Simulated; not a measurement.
# RbBr: a listed cell, distorted in several ways, part 2 of 2

Aim: see how energy, forces, stress and gap of RbBr answer to further strains and shifts, swapped elements, distortions that keep the symmetry, other functionals. Nothing is relaxed unless a step says so.

DFT PBE, scalar-relativistic, plane waves, PAW.

## Step 7: Substitution of an element, cell strained: Rb → K

Input file input.yaml:

```yaml
crystal:
  lattice:
    - [0.0, 3.3057575992, 3.3057575992]
    - [3.3057575992, 0.0, 3.3057575992]
    - [3.3057575992, 3.3057575992, 0.0]
  atoms:
    - { symbol: K, position: [0.0, 0.0, 0.0] }
    - { symbol: Br, position: [0.5, 0.5, 0.5] }
basis:
  ecutwfc: 420
kpoints:
  mp_grid: { grid: [6, 6, 6] }
hamiltonian:
  xc: pbe
scf:
  occupations: { method: gaussian, width: 0.02 }
output:
  forces: true
  stress: true
  eigenvalues: true
```

On the command line:

```
> dft run input.yaml --threads 1 --pin off --max-ram 1331MiB --backend cpu --events-out ev --progress --plain --runs-dir out
```

Log (excerpt; [...] marks lines left out):

```text
Warning: RAYON_NUM_THREADS=1 ignored (pool sized by the plan → 1); use --threads N
[...]
Pseudopotentials: kind: paw
Pseudopotential: K, paw, valence charge 9, recommended cutoff 420 eV (normal), K.paw
Pseudopotential: Br, paw, valence charge 7, recommended cutoff 420 eV (normal), Br.paw
Functional definition: PBE
[...]
Crystal: 2 atoms, lattice volume = 72.251 Å³
Basis set: ecut = 420 eV, 1411 PW (Γ), exchange–correlation on 64×64×64 points (8 copies of the dense FFT grid, shifted against one another)
Bands: 12, of which v1, the nominal top of the filled ones, is band 8 counted from 1 (7 counted from 0)
Symmetry: 48 space group operations
Space group: Fm-3m (ITA 225), of the structure as read, at distance tolerance 4.2e-5 Å
k-points: 16 of 216
[...]
SCF iter   1: F=—  HF=-4324.498316 eV  |F-HF|=—  |Δ(HF+E_count)|=         —  Δρ=1.59e-4  dr2=1.02e-5  ethr=1.77e-3  ⟨swp⟩=6.9  Hψ=1332  notcnv=0
[...]
SCF iter   6: F=-4324.498118 eV  HF=-4324.498118 eV  |F-HF|=1.61e-8  |Δ(HF+E_count)|=  1.16e-10  Δρ=4.09e-6  dr2=2.02e-8  ethr=6.25e-10  ⟨swp⟩=5.0  Hψ=895  notcnv=0
[...]
SCF converged after 6 iterations
Free energy (F): -4324.498118 eV
[...]
E sigma→0 (E₀):  -4324.498118 eV
Fermi energy:    3.244497 eV
[...]
--- Forces (eV/Å), atoms counted from 1 ---
  atom   1  K     -0.00000000     0.00000000     0.00000000
  atom   2  Br     0.00000000    -0.00000000     0.00000000
[...]
--- Stress (GPa, compression-positive) ---
        0.631015       0.000000       0.000000
       -0.000000       0.631015       0.000000
       -0.000000      -0.000000       0.631015
  P = ⅓ Tr σ = 0.6310 GPa (6.310 kbar)
--- Band table (eV; the first three rows and the last of 16) ---
  k-point 0: bands = ["-26.7529", "-11.2518", "-10.2302", "-10.2302", "-10.2302", "1.0337", "1.0337", "1.0337", "5.4552", "8.6369", "8.6369", "8.6369"]
[...]
```

Run time: 2.8 s. Hardware: 1 thread of an x86-64 CPU, shared host; peak memory 0.32 GiB.

## Step 8: Variant: xc r2scan, pseudopotentials.kind nc, scf.algorithm density_mixing

Edit input.yaml of step 7 so:

```diff
@@ -13,8 +13,10 @@
 hamiltonian:
-  xc: pbe
+  xc: r2scan
+  pseudopotentials: { kind: nc }
 scf:
   occupations: { method: gaussian, width: 0.02 }
+  algorithm: density_mixing
 output:
   forces: true
+  eigenvalues: true
   stress: true
-  eigenvalues: true
```

On the command line:

```
> dft run input.yaml --threads 1 --pin off --max-ram 1331MiB --backend cpu --events-out ev --progress --plain --runs-dir out
```

Log (excerpt; [...] marks lines left out):

```text
Warning: basis.ecutwfc = 420 eV is below the records' recommended 1240 eV, and the density's cutoff is lower with it unless basis.ecutrho_ratio is high enough to keep the records' density cutoff: compare with a run at a higher cutoff
Warning: RAYON_NUM_THREADS=1 ignored (pool sized by the plan → 1); use --threads N
[...]
Pseudopotentials: kind: nc
Pseudopotential: K, nc, valence charge 9, recommended cutoff 1240 eV (normal), K.nc.paw
Pseudopotential: Br, nc, valence charge 7, recommended cutoff 600 eV (normal), Br.nc.paw
Functional definition: r2SCAN
[...]
Crystal: 2 atoms, lattice volume = 72.251 Å³
Basis set: ecut = 420 eV, 1411 PW (Γ), exchange–correlation on 128×128×128 points (64 copies of the dense FFT grid, shifted against one another)
Bands: 12, of which v1, the nominal top of the filled ones, is band 8 counted from 1 (7 counted from 0)
Symmetry: 48 space group operations
Space group: Fm-3m (ITA 225), of the structure as read, at distance tolerance 4.2e-5 Å
k-points: 16 of 216
[...]
SCF iter   1: F=—  HF=-1370.092182 eV  |F-HF|=—  |Δ(HF+E_count)|=         —  Δρ=3.25e-2  dr2=1.10e0  dr2_τ=1.55e-1  ethr=3.10e-3  ⟨swp⟩=8.8  Hψ=1765  notcnv=0
[...]
SCF iter   7: F=-1369.704058 eV  HF=-1369.704058 eV  |F-HF|=5.60e-10  |Δ(HF+E_count)|=   3.40e-9  Δρ=1.46e-6  dr2=7.57e-10  dr2_τ=1.05e-10  ethr=6.25e-10  ⟨swp⟩=7.9  Hψ=1190  notcnv=0
[...]
SCF converged after 7 iterations
Free energy (F): -1369.704058 eV
[...]
E sigma→0 (E₀):  -1369.704058 eV
Fermi energy:    3.250323 eV
[...]
--- Forces (eV/Å), atoms counted from 1 ---
  atom   1  K     -0.00000000     0.00000000    -0.00000000
  atom   2  Br     0.00000000    -0.00000000    -0.00000000
[...]
--- Stress (GPa, compression-positive) ---
        0.130753      -0.000000       0.000000
        0.000000       0.130753       0.000000
       -0.000000      -0.000000       0.130753
  P = ⅓ Tr σ = 0.1308 GPa (1.308 kbar)
--- Band table (eV; the first three rows and the last of 16) ---
  k-point 0: bands = ["-27.6565", "-12.0109", "-10.9408", "-10.9408", "-10.9408", "0.7051", "0.7051", "0.7051", "5.7954", "9.1808", "9.1808", "9.1808"]
[...]
```

Wall time 5.4 s (1 thread of an x86-64 CPU, shared host); peak memory 0.4 GiB.

| run | ending | energy change | pressure (GPa) | gap (eV) | force (eV/Å) | cycles | time |
| --- | --- | --- | --- | --- | --- | --- | --- |
| step 7 | converged | - | 0.6 | 4.42 | 0.00 | 6 | 2.8 s |
| variant | converged | not comparable | 0.1 | 5.09 | 0.00 | 7 | 5.4 s |

A change of functional and potentials puts the total energy on another scale; the pressure goes from 0.6 to 0.1 GPa and the gap on the mesh goes from 4.42 to 5.09 eV. The cutoff is far under what these potentials recommend, so these values carry a basis error that can be large. Cost: 7 SCF cycles against 6, 5.4 s against 2.8 s.

## Step 9: Functional and cell changed: LDA

What differs from the listed cell: strain xx, yy, zz, yz, xz, xy = +4.9, +4.9, +4.9, +0.0, +0.0, +0.0 %.

Input file input.yaml:

```yaml
crystal:
  lattice:
    - [0.0, 3.596510025, 3.596510025]
    - [3.596510025, 0.0, 3.596510025]
    - [3.596510025, 3.596510025, 0.0]
  atoms:
    - { symbol: Rb, position: [0.0, 0.0, 0.0] }
    - { symbol: Br, position: [0.5, 0.5, 0.5] }
basis:
  ecutwfc: 420
kpoints:
  mp_grid: { grid: [6, 6, 6] }
hamiltonian:
  xc: lda
scf:
  occupations: { method: gaussian, width: 0.02 }
output:
  forces: true
  stress: true
  eigenvalues: true
```

On the command line:

```
> dft run input.yaml --threads 1 --pin off --max-ram 1331MiB --backend cpu --events-out ev --progress --plain --runs-dir out
```

Log (excerpt; [...] marks lines left out):

```text
Warning: RAYON_NUM_THREADS=1 ignored (pool sized by the plan → 1); use --threads N
[...]
Pseudopotentials: kind: paw
Pseudopotential: Rb, paw, valence charge 9, recommended cutoff 420 eV (normal), Rb.paw
Pseudopotential: Br, paw, valence charge 7, recommended cutoff 420 eV (normal), Br.paw
Functional definition: SPW92
[...]
Crystal: 2 atoms, lattice volume = 93.041 Å³
Basis set: ecut = 420 eV, 1837 PW (Γ)
Bands: 12, of which v1, the nominal top of the filled ones, is band 8 counted from 1 (7 counted from 0)
Symmetry: 48 space group operations
Space group: Fm-3m (ITA 225), of the structure as read, at distance tolerance 4.5e-5 Å
k-points: 16 of 216
[...]
SCF iter   1: F=—  HF=-5867.955045 eV  |F-HF|=—  |Δ(HF+E_count)|=         —  Δρ=3.69e-3  dr2=8.69e-3  ethr=1.77e-3  ⟨swp⟩=7.8  Hψ=1380  notcnv=0
[...]
SCF iter   6: F=-5867.952730 eV  HF=-5867.952730 eV  |F-HF|=6.55e-8  |Δ(HF+E_count)|=   8.43e-8  Δρ=6.55e-6  dr2=7.98e-8  ethr=6.25e-10  ⟨swp⟩=3.4  Hψ=792  notcnv=0
[...]
SCF converged after 6 iterations
Free energy (F): -5867.952730 eV
[...]
E sigma→0 (E₀):  -5867.952730 eV
Fermi energy:    1.861466 eV
[...]
--- Forces (eV/Å), atoms counted from 1 ---
  atom   1  Rb     0.00000000    -0.00000000     0.00000000
  atom   2  Br     0.00000000    -0.00000000     0.00000000
[...]
--- Stress (GPa, compression-positive) ---
       -2.330655       0.000000       0.000000
        0.000000      -2.330655      -0.000000
       -0.000000      -0.000000      -2.330655
  P = ⅓ Tr σ = -2.3307 GPa (-23.307 kbar)
--- Band table (eV; the first three rows and the last of 16) ---
  k-point 0: bands = ["-24.6300", "-12.0849", "-8.6869", "-8.6869", "-8.6869", "0.0435", "0.0435", "0.0435", "3.6793", "7.0181", "7.0181", "7.0181"]
[...]
```

Wall time 2.6 s (1 thread of an x86-64 CPU, shared host); peak memory 0.32 GiB.

## Step 10: All points side by side

The summary covers parts 1 to 2.

| step | case | energy (meV/atom) | pressure (GPa) | largest force (eV/Å) | gap on the mesh (eV) |
| --- | --- | --- | --- | --- | --- |
| 2 | a distortion that keeps the symmetry | +0.0 | -0.2 | 0.00 | 4.16 |
| 3 | a change within the space group | +39.3 | 2.5 | 0.00 | 4.57 |
| 4 | a change within the space group | +1.1 | 0.4 | 0.00 | 4.26 |
| 5 | a change within a subgroup | +63.7 | 1.6 | 0.56 | 4.22 |
| 7 | substitution of an element, cell strained: Rb → K | n/a | 0.6 | 0.00 | 4.42 |
| 9 | functional and cell changed: LDA | n/a | -2.3 | 0.00 | 3.64 |

Energies are counted from step 2, with the smearing taken to zero. Other atoms or functionals have another zero of energy (n/a). 

What this shows: Among the distorted cells of the listed formula and level the largest force, 0.56 eV/Å, comes in step 5, shared by 2 atoms. Among the distorted cells of the listed formula and level the gap runs from 4.16 eV to 4.57 eV.

The gaps are Kohn-Sham values of a semilocal functional, not quasiparticle or optical gaps. Such gaps usually fall short of the measured ones.
